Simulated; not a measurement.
# Li2ZrN2: one candidate structure

Aim: relax Li2ZrN2 from this start, structure listed in a database for this formula (P-3m1, No. 164), and see where it ends.

Method: DFT r2SCAN, scalar-relativistic, plane waves, PAW.

### Step 1. Starting point

Symmetry: P-3m1, No. 164, trigonal system. The conventional cell has a = 3.278 Å, b = 3.278 Å, c = 5.434 Å, α = 90.00°, β = 90.00°, γ = 120.00°. Around Li (site symmetry 3m) lie 4 N at 2.08 to 2.14 Å and 3 Li at 2.28 Å. Zr (site symmetry -3m) has 6 N at 2.25 Å in its first shell of neighbours. N (site symmetry 3m) is surrounded by 4 Li at 2.08 to 2.14 Å and 3 Zr at 2.25 Å.

As a file:

```cif
data_structure
_symmetry_space_group_name_H-M 'P-3m1'
_symmetry_Int_Tables_number 164
_cell_length_a 3.2783
_cell_length_b 3.2783
_cell_length_c 5.4338
_cell_angle_alpha 90.000
_cell_angle_beta 90.000
_cell_angle_gamma 120.000
_cell_volume 50.57
loop_
_atom_site_label
_atom_site_type_symbol
_atom_site_symmetry_multiplicity
_atom_site_Wyckoff_symbol
_atom_site_fract_x
_atom_site_fract_y
_atom_site_fract_z
_atom_site_occupancy
Li1 Li 2 d 0.66667 0.33333 0.38357 1
Zr1 Zr 1 a 0.00000 0.00000 0.00000 1
N1 N 2 d 0.66667 0.33333 0.77690 1
```

### Step 2. A first look at the start

Input file input.yaml:

```yaml
crystal:
  lattice:
    - [3.2783064705, 0.0, 0.0]
    - [-1.6391532353, 2.8390966849, 0.0]
    - [0.0, 0.0, 5.43381109]
  atoms:
    - { symbol: Li, position: [0.66666667, 0.33333333, 0.38357328] }
    - { symbol: Li, position: [0.33333333, 0.66666667, 0.61642672] }
    - { symbol: Zr, position: [0.0, 0.0, 0.0] }
    - { symbol: "N", position: [0.66666667, 0.33333333, 0.77689523] }
    - { symbol: "N", position: [0.33333333, 0.66666667, 0.22310477] }
basis:
  ecutwfc: 500
kpoints:
  mp_grid: { grid: [6, 6, 4] }
hamiltonian:
  xc: r2scan
scf:
  occupations: { method: gaussian, width: 0.1 }
  lower_state_search: "off"
output:
  forces: true
  stress: true
  eigenvalues: true
```

Run with:

```console
$ dft run input.yaml --threads 1 --pin off --max-ram 2560MiB --backend cpu --events-out ev --progress --plain --runs-dir out
```

What it wrote (excerpt; [...] marks lines left out):

```text
[...]
SCF converged after 9 iterations
Free energy (F): -5381.487767 eV
[...]
E sigma→0 (E₀):  -5381.487767 eV
Fermi energy:    10.480117 eV
[...]
--- Forces (eV/Å), atoms counted from 1 ---
  atom   1  Li    -0.00000000     0.00000000     0.02259641
  atom   2  Li     0.00000000    -0.00000000    -0.02259641
  atom   3  Zr     0.00000000     0.00000000     0.00000000
  atom   4  N     -0.00000000     0.00000000     0.02897482
  atom   5  N      0.00000000    -0.00000000    -0.02897482
[...]
--- Stress (GPa, compression-positive) ---
        0.024161      -0.000000      -0.000000
       -0.000000       0.024161       0.000000
        0.000000       0.000000      -0.270873
  P = ⅓ Tr σ = -0.0742 GPa (-0.742 kbar)
--- Band table (eV; the first three rows and the last of 24) ---
  k-point 0: bands = ["-40.1692", "-36.2969", "-36.1249", "-17.7109", "-17.1835", "-17.1835", "-4.8296", "-3.2647", "4.8356", "6.5902", "6.5902", "9.0373", "9.4257", "9.4257", "12.7711", "12.7711", "13.5012", "15.0427"]
[...]
```

Wall time 5.5 s (1 thread of Arm Neoverse V1, shared host); peak memory 0.42 GiB.

The probe gives pressure -0.1 GPa, largest force 0.03 eV/Å, gap on this mesh 2.11 eV. By this gap the next run takes a mesh of 12×12×6 and a smearing of 0.02 eV.

### Step 3. The relaxation

input.yaml: that of step 2 with these lines changed.

```diff
@@ -14,3 +14,3 @@
 kpoints:
-  mp_grid: { grid: [6, 6, 4] }
+  mp_grid: { grid: [12, 12, 6] }
 hamiltonian:
@@ -18,4 +18,3 @@
 scf:
-  occupations: { method: gaussian, width: 0.1 }
-  lower_state_search: "off"
+  occupations: { method: gaussian, width: 0.02 }
 output:
@@ -24 +23,6 @@
   eigenvalues: true
+relax:
+  adjacent_minimum: "off"
+  f_tol: 0.01
+  max_steps: 80
+  cell: { stress_tol: 0.05 }
```

Run with:

```console
$ dft run input.yaml --threads 1 --pin off --max-ram 2560MiB --backend cpu --events-out ev --progress --plain --runs-dir out
```

What it wrote (excerpt; [...] marks lines left out):

```text
Warning: RAYON_NUM_THREADS=1 ignored (pool sized by the plan → 1); use --threads N
[...]
Pseudopotentials: kind: paw
Pseudopotential: Li, paw, valence charge 3, recommended cutoff 500 eV (meta_gga), Li.paw
Pseudopotential: Zr, paw, valence charge 12, recommended cutoff 500 eV (meta_gga), Zr.paw
Pseudopotential: N, paw, valence charge 5, recommended cutoff 500 eV (meta_gga), N.paw
Functional definition: r2SCAN
[...]
Crystal: 5 atoms, lattice volume = 50.575 Å³
Basis set: ecut = 500 eV, 1285 PW (Γ), exchange–correlation on 96×96×160 points (64 copies of the dense FFT grid, shifted against one another)
Bands: 19, of which v1, the nominal top of the filled ones, is band 14 counted from 1 (13 counted from 0)
Symmetry: 12 space group operations
Space group: P-3m1 (ITA 164), of the structure as read, at distance tolerance 3.7e-5 Å
k-points: 100 of 864
[...]
--- Relaxed structure (4 steps of the walk, 4 accepted, 1 SCFs on fresh bases) ---
  F+E_penalty+E_count = -5381.49267625 eV   max|allowed force component| = 9.534e-4 eV/Å   (the final SCF, on the basis selected at the relaxed cell)
  cell:  # Å, volume = 50.5369 Å³
    - [3.278831217287127, 2.8872095452885987e-11, -7.967438644828698e-34]
    - [-1.6394156086685674, 2.83955112887767, -8.374490638011458e-33]
    - [-1.3206073578376263e-33, -1.6790579263935536e-32, 5.428002408474612]
  atoms:
    - { symbol: Li, position: [0.6666666666666667, 0.3333333333333333, 0.38421023651372155] }
    - { symbol: Li, position: [0.33333333333333337, 0.6666666666666669, 0.6157897634862783] }
    - { symbol: Zr, position: [8.651630710233263e-36, 3.6885831075901467e-35, -3.9905773481186826e-21] }
    - { symbol: N, position: [0.6666666666666667, 0.3333333333333333, 0.7769724455234742] }
    - { symbol: N, position: [0.33333333333333337, 0.6666666666666669, 0.22302755447652534] }
```

Run time: 66 s. Hardware: 1 thread of Arm Neoverse V1, shared host; peak memory 0.51 GiB.

Relaxation path:

| step | E - E(step 1) (eV/cell) | largest force component (eV/Å) | pressure (GPa) | volume (Å³) |
| --- | --- | --- | --- | --- |
| 1 | 0.0000 | 0.0242 | -0.09 | 50.57 |
| 2 | -0.0001 | 0.0162 | 0.04 | 50.55 |
| 3 | -0.0001 | 0.0100 | 0.04 | 50.54 |
| 4 | -0.0001 | 0.0009 | 0.00 | 50.54 |
| 5 | -0.0001 | 0.0010 | 0.00 | 50.54 |

Step 1 is the start. Step 5 repeats the geometry before it on a plane-wave basis chosen anew for that cell, so its energy need not be comparable with the rows above.

|  | before | after | change |
| --- | --- | --- | --- |
| a (Å) | 3.278 | 3.279 | 0.0 % |
| b (Å) | 3.278 | 3.279 | 0.0 % |
| c (Å) | 5.434 | 5.428 | -0.1 % |
| volume (Å³/atom) | 10.11 | 10.11 | -0.1 % |
| shortest distance (Å) | 2.084 | 2.085 | +0.1 % |
| space group (0.01 Å) | P-3m1 | P-3m1 | same |

The run keeps the 12 symmetry operations of the start, so it could not have lowered the symmetry.

### Step 4. Changed: occupations.method methfessel_paxton, occupations.width 0.005, eigensolver.kind davidson, lower_state_search off

Input file input.yaml:

```yaml
crystal:
  lattice:
    - [3.2788312173, 0.0, 0.0]
    - [-1.6394156087, 2.8395511289, 0.0]
    - [0.0, 0.0, 5.4280024085]
  atoms:
    - { symbol: Li, position: [0.6666666667, 0.3333333333, 0.3842102365] }
    - { symbol: Li, position: [0.3333333333, 0.6666666667, 0.6157897635] }
    - { symbol: Zr, position: [0.0, 0.0, 0.0] }
    - { symbol: "N", position: [0.6666666667, 0.3333333333, 0.7769724455] }
    - { symbol: "N", position: [0.3333333333, 0.6666666667, 0.2230275545] }
basis:
  ecutwfc: 500
kpoints:
  mp_grid: { grid: [12, 12, 6] }
hamiltonian:
  xc: r2scan
scf:
  occupations: { method: methfessel_paxton, width: 0.005 }
  eigensolver: { kind: davidson }
  lower_state_search: "off"
output:
  forces: true
  eigenvalues: true
  stress: true
```

Run with:

```console
$ dft run input.yaml --threads 1 --pin off --max-ram 2560MiB --backend cpu --events-out ev --progress --plain --runs-dir out
```

What it wrote (excerpt; [...] marks lines left out):

```text
Warning: RAYON_NUM_THREADS=1 ignored (pool sized by the plan → 1); use --threads N
[...]
[... 5 set-up lines as earlier in the session ...]
[...]
Crystal: 5 atoms, lattice volume = 50.537 Å³
Basis set: ecut = 500 eV, 1285 PW (Γ), exchange–correlation on 96×96×160 points (64 copies of the dense FFT grid, shifted against one another)
Bands: 19, of which v1, the nominal top of the filled ones, is band 14 counted from 1 (13 counted from 0)
[... 2 set-up lines as earlier in the session ...]
k-points: 100 of 864
[...]
Step filling:    the computed levels leave a gap of 2.1240 eV = 424.8 smearing widths at the electron count; against every level under it full and every level over it empty, smearing changes F+E_penalty+E_count by +0.00e0 meV and its σ→0 estimate by +0.00e0 meV
[...]
--- Forces (eV/Å), atoms counted from 1 ---
  atom   1  Li    -0.00000000     0.00000000     0.00096588
  atom   2  Li     0.00000000    -0.00000000    -0.00096588
  atom   3  Zr     0.00000000    -0.00000000     0.00000000
  atom   4  N      0.00000000    -0.00000000    -0.00005128
  atom   5  N     -0.00000000     0.00000000     0.00005128
[...]
--- Stress (GPa, compression-positive) ---
        0.008257       0.000000       0.000000
        0.000000       0.008257      -0.000000
        0.000000      -0.000000      -0.020307
  P = ⅓ Tr σ = -0.0013 GPa (-0.013 kbar)
--- Band table (eV; the first three rows and the last of 100) ---
  k-point 0: bands = ["-40.1524", "-36.2928", "-36.1179", "-17.6949", "-17.1676", "-17.1676", "-4.8239", "-3.2566", "4.8443", "6.5929", "6.5929", "9.0418", "9.4342", "9.4342", "12.7859", "12.7859", "13.5281"]
[...]
```

Run time: 21 s. Hardware: 1 thread of Arm Neoverse V1, shared host; peak memory 0.46 GiB.

| run | ending | energy change | pressure (GPa) | gap (eV) | force (eV/Å) | cycles | time |
| --- | --- | --- | --- | --- | --- | --- | --- |
| step 3 | converged | 0 | 0.0 | 2.12 | 0.00 | - | 66 s |
| variant | converged | 0.0 meV/atom (σ→0) | 0.0 | 2.12 | 0.00 | 9 | 21 s |

The changed input (smearing, solver and search for lower states) leaves the energy the same to the digits printed.

### Step 5. Results

Formation energies count from the elements, computed with the same settings in runs not shown here.

```
                          quantity                                                                       value
                              cell  a = 3.279 Å, b = 3.279 Å, c = 5.428 Å, α = 90.00°, β = 90.00°, γ = 120.00°
                       space group                                                             P-3m1 (No. 164)
                            volume                                                               10.11 Å³/atom
                   gap on the mesh                                                                     2.12 eV
formation energy from the elements                                                              -1.316 eV/atom
```

In words: The space group stayed P-3m1, and from the first guess the volume stayed at 10.11 Å³/atom. With -1.32 eV/atom it lies under the elements, which doesn't yet make it stable against other compounds of them.

The gaps are Kohn-Sham values of a semilocal functional, not quasiparticle or optical gaps. Such gaps usually fall short of the measured ones.
